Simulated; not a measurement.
# Ti2O: altered inputs and their outcomes, part 2 of 2

Aim, for Ti2O: alter the input in ways that users do by mistake, and trace each outcome to its cause.

DFT PBE, scalar-relativistic, plane waves, PAW.

The input of step 2, to which the differences refer:

```yaml
crystal:
  lattice:
    - [2.9193980238, 0.0, 0.0]
    - [-1.4596990119, 2.5282728524, 0.0]
    - [0.0, 0.0, 4.713]
  atoms:
    - { symbol: Ti, position: [0.6666666667, 0.3333333333, 0.27874] }
    - { symbol: Ti, position: [0.3333333333, 0.6666666667, 0.72126] }
    - { symbol: O, position: [0.0, 0.0, 0.0] }
basis:
  ecutwfc: 420
kpoints:
  mp_grid: { grid: [18, 18, 10] }
hamiltonian:
  xc: pbe
scf:
  occupations: { method: gaussian, width: 0.1 }
output:
  forces: true
  stress: true
  eigenvalues: true
  populations: true
  write_density: true
  write_potential: true
  elf: true
  volumetric_format: npy
```

## 8. Trial 6: the input is changed

Edit input.yaml of step 2 so:

```diff
@@ -17,2 +17,3 @@
   occupations: { method: gaussian, width: 0.1 }
+  max_iter: 3
 output:
@@ -21,6 +22 @@
   eigenvalues: true
-  populations: true
-  write_density: true
-  write_potential: true
-  elf: true
-  volumetric_format: npy
```

The run is started by

```
$ dft run input.yaml --threads 1 --pin off --max-ram 2560MiB --backend cpu --events-out ev --progress --plain --runs-dir out
```

What it wrote:

```text
Warning: RAYON_NUM_THREADS=1 ignored (pool sized by the plan → 1); use --threads N
Engine: dft, x86_64-unknown-linux-gnu
Pseudopotentials: kind: paw
Pseudopotential: Ti, paw, valence charge 12, recommended cutoff 420 eV (normal), Ti.paw
Pseudopotential: O, paw, valence charge 6, recommended cutoff 420 eV (normal), O.paw
Functional definition: PBE
  parameter kappa = 0.804
  parameter beta = 0.06672455060314922
  exchange = pbe_x(kappa = kappa, mu = beta*pi^2/3)
  correlation = pbe_c(beta = beta)
Crystal: 3 atoms, lattice volume = 34.787 Å³
Basis set: ecut = 420 eV, 687 PW (Γ), exchange–correlation on 40×40×64 points (8 copies of the dense FFT grid, shifted against one another)
Bands: 19, of which v1, the nominal top of the filled ones, is band 15 counted from 1 (14 counted from 0)
Symmetry: 12 space group operations
Space group: P-3m1 (ITA 164), of the structure as read, at distance tolerance 3.3e-5 Å
k-points: 330 of 3240
Non-local potential: Ti, projectors of the file, l = 0: 3, l = 1: 2, l = 2: 3, l = 3: 1
Non-local potential: O, projectors of the file, l = 0: 2, l = 1: 2, l = 2: 1
PAW form: soft (Blöchl's): semilocal exchange-correlation on the pseudo side does not see the compensation charge
PAW one-centre angular grid: Ti, 590 points (default); XC on 64 Gauss nodes
PAW one-centre angular grid: O, 110 points (default); XC on 64 Gauss nodes
Initial density: superposition of atomic densities (neutral atoms: chi_scale 0, normalization atom), corrected by the library's trained network
Initial wavefunctions: pseudopotential atomic-orbital guess
Functional: x = pbe(κ = 0.804, μ = 0.2195149727645171), c = pbe(β = 0.06672455060314922)
SCF iter   1: F=—  HF=-5569.578526 eV  |F-HF|=—  |Δ(HF+E_count)|=         —  Δρ=7.64e-3  dr2=2.38e-2  ethr=1.77e-3  ⟨swp⟩=3.2  Hψ=52282  notcnv=0
preconditioner: auto → none  [metal: Δε(μ)=0.003 eV  Ē_g=8.114 eV  σ=0.100 eV  W_gap=0.01  n_scr=8 (ndim 8)  ℏωp=23.6 eV  f_vac=0.000  D(μ)=0.83/eV (n_scr^D=2)  sad-step TF]
SCF iter   2: F=—  HF=-5569.576460 eV  |F-HF|=—  |Δ(HF+E_count)|=   2.07e-3  Δρ=4.66e-3  dr2=1.24e-2  ethr=7.92e-5  ⟨swp⟩=3.0  Hψ=32168  notcnv=0
SCF iter   3: F=—  HF=-5569.574560 eV  |F-HF|=—  |Δ(HF+E_count)|=   1.90e-3  Δρ=2.42e-3  dr2=3.29e-3  ethr=4.14e-5  ⟨swp⟩=3.1  Hψ=34153  notcnv=0
Error: did not converge after 3 iterations: dr2 = 3.29e-3 (threshold 1.00e-7), under the density mixer `msr1`, which `scf.mixing.algorithm: auto` chose by the deck's other keys (type `scf.mixing.algorithm: msr1` to keep it); raise `scf.max_iter`, which need not help a stalled SCF, or adjust the mixing (`scf.mixing`) or, under a smearing, its width (`scf.occupations.width`, in either direction: another width is another result); this SCF holds its density and magnetisation to the symmetry operations that it keeps, and cannot end on a state that breaks one of them: if the state sought breaks one, re-run with `crystal.symmetry.detect: false`, without `crystal.symmetry.time_reversal: true`, on a non-collinear deck whose state breaks time reversal, with `crystal.symmetry.time_reversal: false` beside it (there exact exchange or a DFT+U term alone can polarise the run; a magnetic state wants starting moments), where the deck allows it (that run may end on another state, and need not converge either); this run sums exchange and correlation on more points than the dense box has (`basis.xc_grid`), where a deck that converges on the dense box may not converge: try another level (where the key is left out runs that use forces, runs that use the stress, dielectric runs by a finite field, finite-displacement phonons, runs of phonons.displacement_patterns under a GGA or a meta-GGA, phonons by method: dfpt, dielectric runs by the response, runs on support functions, runs on PAW files under a meta-GGA or a hybrid on one, runs at kind: all_electron or under a hybrid on a GGA, runs under a text's formulas of a gradient, and runs on PAW files that evaluate rPW86 or Becke's exchange or LYP's correlation can take a finer level, which can go by the root key accuracy; a number is taken as typed), or, where it is served, `1`, the dense box, on which forces and the stress change with where the atoms sit on the grid; a lower level also moves a field's Born charges, by the response (dielectric, § Limitations, in the input reference) or by a finite field; under a meta-GGA, try another mixer (`scf.mixing.algorithm: anderson` or `broyden`); mind that the stability of the state on which such a run converges can go unchecked at the default of `scf.lower_state_search`; see `basis.xc_grid`, Limitations — the other mixer that `auto` picks from is left to try (`scf.mixing.algorithm: broyden`); it can need more iterations, either can converge an SCF that the other leaves open, and the two can end on different states; the input reference at `scf.mixing.algorithm` says more, and from which start to try it
```

It took 8.5 s on 1 thread of Intel Xeon at 2.70GHz, shared host; peak memory 0.46 GiB.

**Diagnosis.** The run did not converge. The fault is too few SCF iterations allowed. The limit came before the density residual met its threshold. The cure is a higher limit, or the default one.

## 9. Trial 7: the input is changed

Edit input.yaml of step 2 so:

```diff
@@ -10,3 +10,3 @@
 basis:
-  ecutwfc: 420
+  ecutwfc: 90
 kpoints:
@@ -17,2 +17,3 @@
   occupations: { method: gaussian, width: 0.1 }
+  max_iter: 71
 output:
@@ -21,6 +22 @@
   eigenvalues: true
-  populations: true
-  write_density: true
-  write_potential: true
-  elf: true
-  volumetric_format: npy
```

The run is started by

```
$ dft run input.yaml --threads 1 --pin off --max-ram 2560MiB --backend cpu --events-out ev --progress --plain --runs-dir out
```

What it wrote:

```text
Warning: basis.ecutwfc = 90 eV is below the records' recommended 420 eV, and the density's cutoff is lower with it unless basis.ecutrho_ratio is high enough to keep the records' density cutoff: compare with a run at a higher cutoff
Warning: RAYON_NUM_THREADS=1 ignored (pool sized by the plan → 1); use --threads N
Engine: dft, x86_64-unknown-linux-gnu
Pseudopotentials: kind: paw
Pseudopotential: Ti, paw, valence charge 12, recommended cutoff 420 eV (normal), Ti.paw
Pseudopotential: O, paw, valence charge 6, recommended cutoff 420 eV (normal), O.paw
Functional definition: PBE
  parameter kappa = 0.804
  parameter beta = 0.06672455060314922
  exchange = pbe_x(kappa = kappa, mu = beta*pi^2/3)
  correlation = pbe_c(beta = beta)
Crystal: 3 atoms, lattice volume = 34.787 Å³
Basis set: ecut = 90 eV, 67 PW (Γ), exchange–correlation on 20×20×30 points (8 copies of the dense FFT grid, shifted against one another)
Bands: 19, of which v1, the nominal top of the filled ones, is band 15 counted from 1 (14 counted from 0)
Symmetry: 12 space group operations
Space group: P-3m1 (ITA 164), of the structure as read, at distance tolerance 3.3e-5 Å
k-points: 330 of 3240
Non-local potential: Ti, projectors of the file, l = 0: 3, l = 1: 2, l = 2: 3, l = 3: 1
Non-local potential: O, projectors of the file, l = 0: 2, l = 1: 2, l = 2: 1
PAW form: soft (Blöchl's): semilocal exchange-correlation on the pseudo side does not see the compensation charge
PAW one-centre angular grid: Ti, 590 points (default); XC on 64 Gauss nodes
PAW one-centre angular grid: O, 110 points (default); XC on 64 Gauss nodes
Initial density: superposition of atomic densities (neutral atoms: chi_scale 0, normalization atom), corrected by the library's trained network
Initial wavefunctions: pseudopotential atomic-orbital guess
Functional: x = pbe(κ = 0.804, μ = 0.2195149727645171), c = pbe(β = 0.06672455060314922)
SCF iter   1: F=—  HF=-5371.571095 eV  |F-HF|=—  |Δ(HF+E_count)|=         —  Δρ=7.19e-1  dr2=1.18e2  ethr=1.77e-3  ⟨swp⟩=1.0  Hψ=22286  notcnv=0
preconditioner: auto → none  [metal: Δε(μ)=0.036 eV  Ē_g=8.113 eV  σ=0.100 eV  W_gap=0.20  n_scr=8 (ndim 8)  ℏωp=21.8 eV  f_vac=0.000  D(μ)=0.33/eV (n_scr^D=0)  sad-step TF]
SCF iter   2: F=—  HF=-5318.066223 eV  |F-HF|=—  |Δ(HF+E_count)|=    5.35e1  Δρ=4.46e-1  dr2=4.73e1  ethr=1.77e-3  ⟨swp⟩=3.0  Hψ=16746  notcnv=0  defer=14
SCF iter   3: F=—  HF=-5284.022294 eV  |F-HF|=—  |Δ(HF+E_count)|=    3.40e1  Δρ=2.00e-2  dr2=8.29e-2  ethr=1.77e-3  ⟨swp⟩=4.1  Hψ=19923  notcnv=0  defer=9
SCF iter   4: F=—  HF=-5284.153774 eV  |F-HF|=—  |Δ(HF+E_count)|=   1.31e-1  Δρ=2.79e-3  dr2=2.91e-3  ethr=2.76e-4  ⟨swp⟩=2.1  Hψ=10403  notcnv=0  defer=7
SCF iter   5: F=—  HF=-5284.155877 eV  |F-HF|=—  |Δ(HF+E_count)|=   2.10e-3  Δρ=1.92e-3  dr2=5.35e-3  ethr=9.69e-6  ⟨swp⟩=2.1  Hψ=11365  notcnv=0  defer=7
SCF iter   6: F=—  HF=-5284.154378 eV  |F-HF|=—  |Δ(HF+E_count)|=   1.50e-3  Δρ=1.81e-4  dr2=1.79e-5  ethr=9.69e-6  ⟨swp⟩=2.0  Hψ=10121  notcnv=0  defer=7
SCF iter   7: F=—  HF=-5284.151633 eV  |F-HF|=—  |Δ(HF+E_count)|=   2.74e-3  Δρ=1.03e-4  dr2=2.97e-6  ethr=5.97e-8  ⟨swp⟩=2.0  Hψ=10579  notcnv=0  defer=7
SCF iter   8: F=—  HF=-5284.151633 eV  |F-HF|=—  |Δ(HF+E_count)|=   8.91e-7  Δρ=2.87e-5  dr2=2.99e-7  ethr=9.90e-9  ⟨swp⟩=2.0  Hψ=7217  notcnv=0  defer=7
SCF iter   9: F=-5284.151632 eV  HF=-5284.151632 eV  |F-HF|=6.40e-9  |Δ(HF+E_count)|=   1.01e-7  Δρ=4.82e-6  dr2=8.53e-9  ethr=3.33e-10  ⟨swp⟩=5.9  Hψ=26424  notcnv=0
SCF 1 converged in 9 iterations: F = -5284.151632 eV  dr2 = 8.53e-9
SCF converged after 9 iterations
Free energy (F): -5284.151632 eV
Harris-Foulkes:  -5284.151632 eV  (|F-HF|=6.40e-9)
Internal energy: -5284.144018 eV  (E = F + TS)
E sigma→0 (E₀):  -5284.147825 eV
Entropy (-TS):   -0.007614 eV (-2.538 meV/atom)
Fermi energy:    20.822686 eV
--- Per-component energies (eV) ---
  E_band       = -310.352780
  E_kinetic    = 764.071245
  E_local      = -1071.967146  (includes V_loc(G=0)·N_el)
  E_nonlocal   = -20.679251
  E_hartree    = 330.162364
  E_xc         = -305.485150
  E_vxc        = -388.212053  (∫ρ·V_xc dr)
  E_paw        = -2132.011672  (= ΣΔE_a)
  E_vpaw       = -254.012798  (= ΣTr[D̂ρ^β])
  E_aug_tail   = 0.122136  (compensation charges beyond the density's cutoff)
  E_ewald      = -2848.356544
  E_smearing   = -0.007614  (= −TS)
  E_closure    = -0.000000  (closes the sum)
  Σ components = -5284.151632   (vs F -5284.151632, Δ=0.00e0)
--- Forces (eV/Å), atoms counted from 1 ---
  atom   1  Ti    -0.00000000     0.00000000   -10.07090805
  atom   2  Ti     0.00000000    -0.00000000    10.07090805
  atom   3  O      0.00000000     0.00000000     0.00000000
  max |Σ_I F_I| component: 1.78e-15 eV/Å
--- Stress (GPa, compression-positive) ---
       45.695999       0.000000      -0.000000
        0.000000      45.695999      -0.000000
       -0.000000       0.000000      -0.157493
  P = ⅓ Tr σ = 30.4115 GPa (304.115 kbar)
--- Band table (eV; the first three rows and the last of 330) ---
  k-point 0: bands = ["-62.4573", "-61.9103", "-23.8443", "-20.0523", "-19.5974", "-19.5974", "-15.2357", "-15.2357", "-9.0306", "12.2708", "13.8704", "15.9469", "15.9469", "20.3289", "20.5298", "23.1361", "23.1361", "23.5827", "23.5827"]
  k-point 1: bands = ["-62.4538", "-61.8993", "-23.8017", "-20.0467", "-19.5775", "-19.5775", "-15.2197", "-15.2197", "-9.0217", "12.1065", "14.1407", "15.9547", "15.9547", "19.9465", "20.8969", "23.0868", "23.0868", "23.6012", "23.6012"]
  k-point 2: bands = ["-62.2073", "-61.5328", "-21.0110", "-18.9703", "-18.9703", "-15.1402", "-14.3745", "-14.3745", "-8.0607", "12.5015", "15.2379", "16.3837", "16.3837", "19.5881", "23.4354", "23.4354", "23.7517", "24.7118", "24.7118"]
  k-point 329: bands = ["-62.0206", "-62.0206", "-20.8679", "-18.8707", "-18.8707", "-16.9774", "-15.9059", "-15.9059", "-9.0214", "14.0640", "14.0640", "16.0488", "20.9917", "21.5028", "21.5028", "23.1925", "23.9616", "23.9616", "25.6892"]
```

It took 4.3 s on 1 thread of Intel Xeon at 2.70GHz, shared host; peak memory 0.34 GiB.

What went wrong: The run ends without an error, yet its numbers are not those of the crystal and state that were meant. The fault is a cutoff far under the potentials' need. The plane waves can't represent the pseudo-wavefunctions. It gives an energy at zero smearing 95.14 eV per atom above the sound run's, a pressure of 30.4 GPa against 11.9 and a largest force of 10.07 eV/Å against 1.11. Remedy: the recommended cutoff.

## 10. What came out

What follows sums up all 2 parts.

```
quantity                                                             value
 trial 1                         no empty bands beside a smearing: refused
 trial 2    a cutoff meant in rydberg typed as eV: converged, wrong result
 trial 3               starting moments without spin polarisation: refused
 trial 4                      a key that the program doesn't know: refused
 trial 5                  one k-point for a metal: converged, wrong result
 trial 6                     too few SCF iterations allowed: not converged
 trial 7  a cutoff far under the potentials' need: converged, wrong result
```

**Reading.** The listed cell is far from this method's equilibrium (11.9 GPa, forces up to 1.11 eV/Å), so its values are not those of the relaxed crystal. Of the 7 altered inputs in this session: 3 refused, 1 not converged or ended by an error and 3 finished with a wrong result. Those that finish are the dangerous kind: their numbers look like results, and only the log's warnings or a comparison with a sound run give them away. The final runs have no spin polarisation, so no magnetic state was tried and one may lie lower.
